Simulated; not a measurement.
# CuI: stress in a strained cell

Aim: deform CuI (zz strain of +2 %) and compute stress, forces and field gradients with LAPW, PAW and all-electron datasets made for the crystal.

Program: an electronic-structure code. Level of theory: DFT PBE, scalar-relativistic. These are calculated values, not measurements.

### 1 The system as given

The structure is hexagonal, space group P6_3mc (No. 186). The conventional cell has a = 4.310 Å, b = 4.310 Å, c = 7.090 Å, α = 90.00°, β = 90.00°, γ = 120.00°. Around Cu (site symmetry 3m) lie 4 I at 2.62 to 2.73 Å. Around I (site symmetry 3m) lie 4 Cu at 2.62 to 2.73 Å.

As a file:

```cif
data_structure
_symmetry_space_group_name_H-M 'P6_3mc'
_symmetry_Int_Tables_number 186
_cell_length_a 4.3100
_cell_length_b 4.3100
_cell_length_c 7.0900
_cell_angle_alpha 90.000
_cell_angle_beta 90.000
_cell_angle_gamma 120.000
_cell_volume 114.06
loop_
_atom_site_label
_atom_site_type_symbol
_atom_site_symmetry_multiplicity
_atom_site_Wyckoff_symbol
_atom_site_fract_x
_atom_site_fract_y
_atom_site_fract_z
_atom_site_occupancy
Cu1 Cu 2 b 0.33333 0.66667 0.00000 1
I1 I 2 b 0.33333 0.66667 0.38500 1
```

The file gives the conventional cell by its symmetry; the runs use the cell typed in the input.

Atoms are numbered in the order of the input: Cu1, Cu2, I3, I4.

### 2 The deformed structure

Space group P6_3mc before, P6_3mc after.

### 3 All-electron LAPW

Contents of input.yaml:

```yaml
crystal:
  lattice:
    - [4.3100002207, 0.0, 0.0]
    - [-2.1550001104, 3.7325696814, 0.0]
    - [0.0, 0.0, 7.2318]
  atoms:
    - { symbol: Cu, position: [0.3333333333, 0.6666666667, 0.0] }
    - { symbol: Cu, position: [0.6666666667, 0.3333333333, 0.5] }
    - { symbol: I, position: [0.3333333333, 0.6666666667, 0.385] }
    - { symbol: I, position: [0.6666666667, 0.3333333333, 0.885] }
kpoints:
  mp_grid: { grid: [11, 11, 6] }
  band_path:
    path:
      - [0.0, 0.0, 0.0]
      - [0.5, 0.0, 0.0]
      - [0.3333333333, 0.3333333333, 0.0]
      - [0.0, 0.0, 0.0]
      - [0.0, 0.0, 0.5]
      - [0.5, 0.0, 0.5]
      - [0.3333333333, 0.3333333333, 0.5]
      - [0.0, 0.0, 0.5]
      - [0.5, 0.0, 0.5]
    npoints: 5
scf:
  occupations: { method: fermi_dirac, width: 0.03 }
hamiltonian:
  xc: pbe
  pseudopotentials: { kind: all_electron, lapw: { basis_error: 0.001 } }
output:
  forces: true
  stress: true
  eigenvalues: true
```

On the command line:

```console
dft run input.yaml --threads 1 --pin off --max-ram 4096MiB --backend cpu --events-out ev --progress --plain --runs-dir out
```

Standard output, shortened:

```text
LAPW: plane waves up to 8.620 Å⁻¹, error target 1.0e-3 eV per atom; small_component_spin mean_spin; Cu in spheres of 1.300 Å, 19 of its electrons in bands, Dirac shells []; I in spheres of 1.324 Å, 25 of its electrons in bands, Dirac shells []
[...]
Pseudopotentials: kind: all_electron
Pseudopotential: Cu, LAPW, valence charge 19, Koelling and Harmon's equation, gaussian nucleus
Pseudopotential: I, LAPW, valence charge 25, Koelling and Harmon's equation, gaussian nucleus
Functional definition: PBE
[...]
Crystal: 4 atoms, lattice volume = 116.341 Å³
Basis set: ecut = 283.066424098912 eV, 1285 PW (Γ), exchange–correlation at level 2
Bands: 53, of which v1, the nominal top of the filled ones, is band 44 counted from 1 (43 counted from 0)
Symmetry: 12 space group operations
Space group: P63mc (ITA 186), of the structure as read, at distance tolerance 4.9e-5 Å
k-points: 64 of 726 (time reversal used)
[...]
SCF iter   1: F=—  HF=-477353.262021 eV  |F-HF|=—  |Δ(HF+E_count)|=         —  Δρ=1.58e-2  dr2=2.94e-1  ethr=3.32e-4  ⟨swp⟩=2.7  Hψ=22699  notcnv=0
[...]
the basis was enlarged: its passes take 236.6 KiB over the memory plan, 1 of 1 planned eigensolver slots
[...]
SCF iter  11: F=-477352.870643 eV  HF=-477352.870643 eV  |F-HF|=1.34e-9  |Δ(HF+E_count)|=   2.65e-8  Δρ=1.11e-6  dr2=2.94e-9  ethr=3.32e-11  ⟨swp⟩=3.0  Hψ=10858  notcnv=0
[...]
NSCF: frozen V_eff on 41 k-points
SCF converged after 11 iterations
Free energy (F): -477352.870643 eV
[...]
E sigma→0 (E₀):  -477352.870643 eV
Fermi energy:    9.216029 eV
[...]
--- Forces (eV/Å), atoms counted from 1 ---
  atom   1  Cu     0.00000000    -0.00000000     0.14578817
  atom   2  Cu    -0.00000000     0.00000000     0.14578817
  atom   3  I      0.00000000    -0.00000000    -0.14579094
  atom   4  I     -0.00000000     0.00000000    -0.14579094
[...]
--- Stress (GPa, compression-positive) ---
       -0.404839      -0.000000       0.000000
       -0.000000      -0.404839       0.000000
        0.000000       0.000000      -2.048515
  P = ⅓ Tr σ = -0.9527 GPa (-9.527 kbar)
--- Band table (eV; the first three rows and the last of 64) ---
[...]
```

Wall time 2.5 min (1 thread of Intel Xeon Platinum 8488C (Sapphire Rapids), shared host); peak memory 0.79 GiB.

Result: pressure -0.95 GPa; gap 1.04 eV, direct at Γ; largest force 0.146 eV/Å.

### 4 PAW on the default files

Contents of input.yaml:

```yaml
crystal:
  lattice:
    - [4.3100002207, 0.0, 0.0]
    - [-2.1550001104, 3.7325696814, 0.0]
    - [0.0, 0.0, 7.2318]
  atoms:
    - { symbol: Cu, position: [0.3333333333, 0.6666666667, 0.0] }
    - { symbol: Cu, position: [0.6666666667, 0.3333333333, 0.5] }
    - { symbol: I, position: [0.3333333333, 0.6666666667, 0.385] }
    - { symbol: I, position: [0.6666666667, 0.3333333333, 0.885] }
kpoints:
  mp_grid: { grid: [11, 11, 6] }
scf:
  occupations: { method: fermi_dirac, width: 0.03 }
hamiltonian:
  xc: pbe
  pseudopotentials: { kind: paw }
output:
  forces: true
  stress: true
  eigenvalues: true
  efg: { contact_densities: true }
```

On the command line:

```console
dft run input.yaml --threads 1 --pin off --max-ram 4096MiB --backend cpu --events-out ev --progress --plain --runs-dir out
```

Standard output:

```text
I: output.efg is read without spin–orbit coupling, which moves field gradients at and beside such atoms by some per cent and up to a factor of two; PAW files take it under magnetization.noncollinear and magnetization.spin_orbit
Engine: dft
Pseudopotentials: kind: paw
Pseudopotential: Cu, paw, valence charge 19, recommended cutoff 420 eV (normal)
Pseudopotential: I, paw, valence charge 17, recommended cutoff 420 eV (normal)
[... 1 set-up line as earlier in the session ...]
  parameter kappa = 0.804
  parameter beta = 0.06672455060314922
  exchange = pbe_x(kappa = kappa, mu = beta*pi^2/3)
  correlation = pbe_c(beta = beta)
Crystal: 4 atoms, lattice volume = 116.341 Å³
Basis set: ecut = 420 eV, 2251 PW (Γ), exchange–correlation on 60×60×100 points (8 copies of the dense FFT grid, shifted against one another)
Bands: 44, of which v1, the nominal top of the filled ones, is band 36 counted from 1 (35 counted from 0)
[... 2 set-up lines as earlier in the session ...]
k-points: 64 of 726 (time reversal used)
Non-local potential: Cu, projectors of the file, l = 0: 3, l = 1: 2, l = 2: 3, l = 3: 1
Non-local potential: I, projectors of the file, l = 0: 2, l = 1: 2, l = 2: 2, l = 3: 2
PAW form: soft (Blöchl's): semilocal exchange-correlation on the pseudo side does not see the compensation charge
PAW one-centre angular grid: Cu, 590 points (default); XC on 64 Gauss nodes
PAW one-centre angular grid: I, 590 points (default); XC on 64 Gauss nodes
Initial density: superposition of atomic densities (neutral atoms: chi_scale 0, normalization atom), corrected by the library's trained network
Initial wavefunctions: pseudopotential atomic-orbital guess
Functional: x = pbe(κ = 0.804, μ = 0.2195149727645171), c = pbe(β = 0.06672455060314922)
SCF iter   1: F=—  HF=-28276.683240 eV  |F-HF|=—  |Δ(HF+E_count)|=         —  Δρ=1.22e-3  dr2=1.36e-3  ethr=1.77e-3  ⟨swp⟩=8.0  Hψ=12587  notcnv=0  defer=21
preconditioner: auto → Resta (q_TF=auto, 2.519 Å⁻¹)  ε∞=6.5  [insulator: Δε(μ)=1.051 eV  Ē_g=8.772 eV  σ=0.030 eV  W_gap=1.00  n_scr=34 (ndim 8)  ℏωp=20.7 eV  f_vac=0.192  D(μ)=0.00/eV (n_scr^D=0)  ε∞_Penn≈6.5]
SCF iter   2: F=—  HF=-28276.684072 eV  |F-HF|=—  |Δ(HF+E_count)|=   8.32e-4  Δρ=1.25e-3  dr2=1.13e-3  ethr=1.89e-6  ⟨swp⟩=2.5  Hψ=5390  notcnv=0  defer=142
SCF iter   3: F=—  HF=-28276.683846 eV  |F-HF|=—  |Δ(HF+E_count)|=   2.26e-4  Δρ=3.58e-4  dr2=2.58e-4  ethr=1.57e-6  ⟨swp⟩=2.0  Hψ=3427  notcnv=0  defer=83
automatic band count: iteration 3 solves 43 bands in place of 44: the levels show a gap, and the empty bands left out lie too high to hold charge; the band table lists the bands solved (type scf.n_extra_bands for more)
SCF iter   4: F=—  HF=-28276.683864 eV  |F-HF|=—  |Δ(HF+E_count)|=   1.87e-5  Δρ=1.13e-4  dr2=1.95e-5  ethr=3.58e-7  ⟨swp⟩=2.0  Hψ=3792  notcnv=0  defer=83
SCF iter   5: F=—  HF=-28276.683885 eV  |F-HF|=—  |Δ(HF+E_count)|=   2.04e-5  Δρ=5.13e-5  dr2=5.16e-6  ethr=2.71e-8  ⟨swp⟩=2.7  Hψ=4267  notcnv=0  defer=83
SCF iter   6: F=—  HF=-28276.683891 eV  |F-HF|=—  |Δ(HF+E_count)|=   5.87e-6  Δρ=2.88e-5  dr2=9.46e-7  ethr=7.17e-9  ⟨swp⟩=2.0  Hψ=3792  notcnv=0  defer=83
SCF iter   7: F=—  HF=-28276.683891 eV  |F-HF|=—  |Δ(HF+E_count)|=   8.00e-7  Δρ=1.69e-5  dr2=2.10e-7  ethr=1.31e-9  ⟨swp⟩=2.0  Hψ=3747  notcnv=0  defer=83
SCF iter   8: F=-28276.683892 eV  HF=-28276.683892 eV  |F-HF|=9.96e-9  |Δ(HF+E_count)|=   7.23e-8  Δρ=2.08e-6  dr2=7.00e-9  ethr=1.39e-10  ⟨swp⟩=10.0  Hψ=11959  notcnv=0
SCF 1 converged in 8 iterations: F = -28276.683892 eV  dr2 = 7.00e-9
SCF converged after 8 iterations
Free energy (F): -28276.683892 eV
Harris-Foulkes:  -28276.683892 eV  (|F-HF|=9.96e-9)
Internal energy: -28276.683892 eV  (E = F + TS)
E sigma→0 (E₀):  -28276.683892 eV
Fermi energy:    8.126949 eV
--- Per-component energies (eV) ---
  E_band       = -1769.096613
  E_kinetic    = 977.785564
  E_local      = -15487.686462  (includes V_loc(G=0)·N_el)
  E_nonlocal   = 628.680984
  E_hartree    = 7190.459136
  E_xc         = -429.631481
  E_vxc        = -480.909237  (∫ρ·V_xc dr)
  E_paw        = -12986.047878  (= ΣΔE_a)
  E_vpaw       = -1787.885060  (= ΣTr[D̂ρ^β])
  E_aug_tail   = 0.000549  (compensation charges beyond the density's cutoff)
  E_ewald      = -8170.244302
  E_smearing   = -0.000000  (= −TS)
  E_closure    = -0.000000  (closes the sum)
  Σ components = -28276.683892   (vs F -28276.683892, Δ=0.00e0)
--- Forces (eV/Å), atoms counted from 1 ---
  atom   1  Cu    -0.00000000     0.00000000     0.14540122
  atom   2  Cu    -0.00000000    -0.00000000     0.14540122
  atom   3  I     -0.00000000     0.00000000    -0.14539590
  atom   4  I      0.00000000    -0.00000000    -0.14539590
  max |Σ_I F_I| component: 1.06e-5 eV/Å
--- Stress (GPa, compression-positive) ---
       -0.414485      -0.000000       0.000000
       -0.000000      -0.414485       0.000000
        0.000000       0.000000      -2.058635
  P = ⅓ Tr σ = -0.9625 GPa (-9.625 kbar)
--- PAW observables at the nuclei: V_zz in 10²¹ V/m², potentials from the cell's mean, atoms counted from 1 ---
  atom   1  Cu V_zz =    +1.178958   η = 0.0000   by run symmetry: allowed
            electrostatic potential = -3754.895584 V   contact ρ = 147542.955517 e/Å³
  atom   2  Cu V_zz =    +1.178958   η = 0.0000   by run symmetry: allowed
            electrostatic potential = -3754.895584 V   contact ρ = 147542.955517 e/Å³
  atom   3  I  V_zz =    -2.497651   η = 0.0000   by run symmetry: allowed
            electrostatic potential = -8887.180563 V   contact ρ = 1603921.463221 e/Å³
  atom   4  I  V_zz =    -2.497651   η = 0.0000   by run symmetry: allowed
            electrostatic potential = -8887.180563 V   contact ρ = 1603921.463221 e/Å³
--- Band table (eV; the first three rows and the last of 64) ---
  k-point 0: bands = ["-103.7893", "-103.7893", "-61.2109", "-61.2109", "-61.2109", "-61.2109", "-61.1928", "-61.1928", "-38.0982", "-38.0982", "-38.0982", "-38.0982", "-38.0882", "-38.0882", "-38.0880", "-38.0880", "-38.0875", "-38.0874", "-6.2740", "-5.8261", "2.3166", "3.9908", "3.9908", "4.0309", "4.0309", "4.1962", "5.8098", "5.8098", "5.9057", "5.9057", "5.9646", "7.0399", "7.0399", "7.3732", "7.5839", "7.5839", "8.6269", "9.5355", "12.4447", "12.5162", "12.5162", "13.5068", "13.5068"]
  k-point 1: bands = ["-103.7893", "-103.7893", "-61.2109", "-61.2109", "-61.2109", "-61.2109", "-61.1928", "-61.1928", "-38.0982", "-38.0982", "-38.0982", "-38.0982", "-38.0882", "-38.0882", "-38.0880", "-38.0880", "-38.0875", "-38.0874", "-6.2467", "-5.8593", "2.4279", "3.9927", "3.9927", "4.0274", "4.0274", "4.0514", "5.8179", "5.8179", "5.9012", "5.9012", "6.0133", "7.0720", "7.0720", "7.0935", "7.5429", "7.5429", "9.0211", "9.5774", "12.2992", "12.5515", "12.5515", "13.3935", "13.3935"]
  k-point 2: bands = ["-103.7893", "-103.7893", "-61.2109", "-61.2109", "-61.2109", "-61.2109", "-61.1928", "-61.1928", "-38.0982", "-38.0982", "-38.0982", "-38.0982", "-38.0882", "-38.0882", "-38.0880", "-38.0880", "-38.0874", "-38.0874", "-6.1706", "-5.9474", "2.7395", "3.6713", "3.9984", "3.9984", "4.0184", "4.0184", "5.8388", "5.8388", "5.8872", "5.8872", "6.1547", "6.6929", "7.1628", "7.1628", "7.4344", "7.4344", "9.5885", "9.6876", "12.2297", "12.6664", "12.6664", "13.1369", "13.1369"]
  k-point 63: bands = ["-103.7894", "-103.7894", "-61.2109", "-61.2109", "-61.2109", "-61.2109", "-61.1928", "-61.1928", "-38.0981", "-38.0981", "-38.0980", "-38.0980", "-38.0882", "-38.0882", "-38.0881", "-38.0881", "-38.0871", "-38.0871", "-5.6430", "-5.6430", "2.3967", "2.3967", "3.3178", "3.3178", "4.1894", "4.1894", "5.7430", "5.7430", "5.9112", "5.9112", "6.0229", "6.0229", "6.1660", "6.1660", "6.5498", "6.5498", "10.6929", "10.6929", "12.6493", "12.6493", "13.2049", "13.2049", "15.1320"]
```

It took 21 s on 1 thread of Intel Xeon Platinum 8488C (Sapphire Rapids), shared host; peak memory 0.57 GiB.

Read from it: pressure -0.96 GPa; gap on the k mesh 1.04 eV; largest force 0.145 eV/Å; Vzz Cu1 1.18 (η = 0.00), I3 -2.50 (η = 0.00) (10²¹ V/m²).

(Part 1 of 2 ends here.)
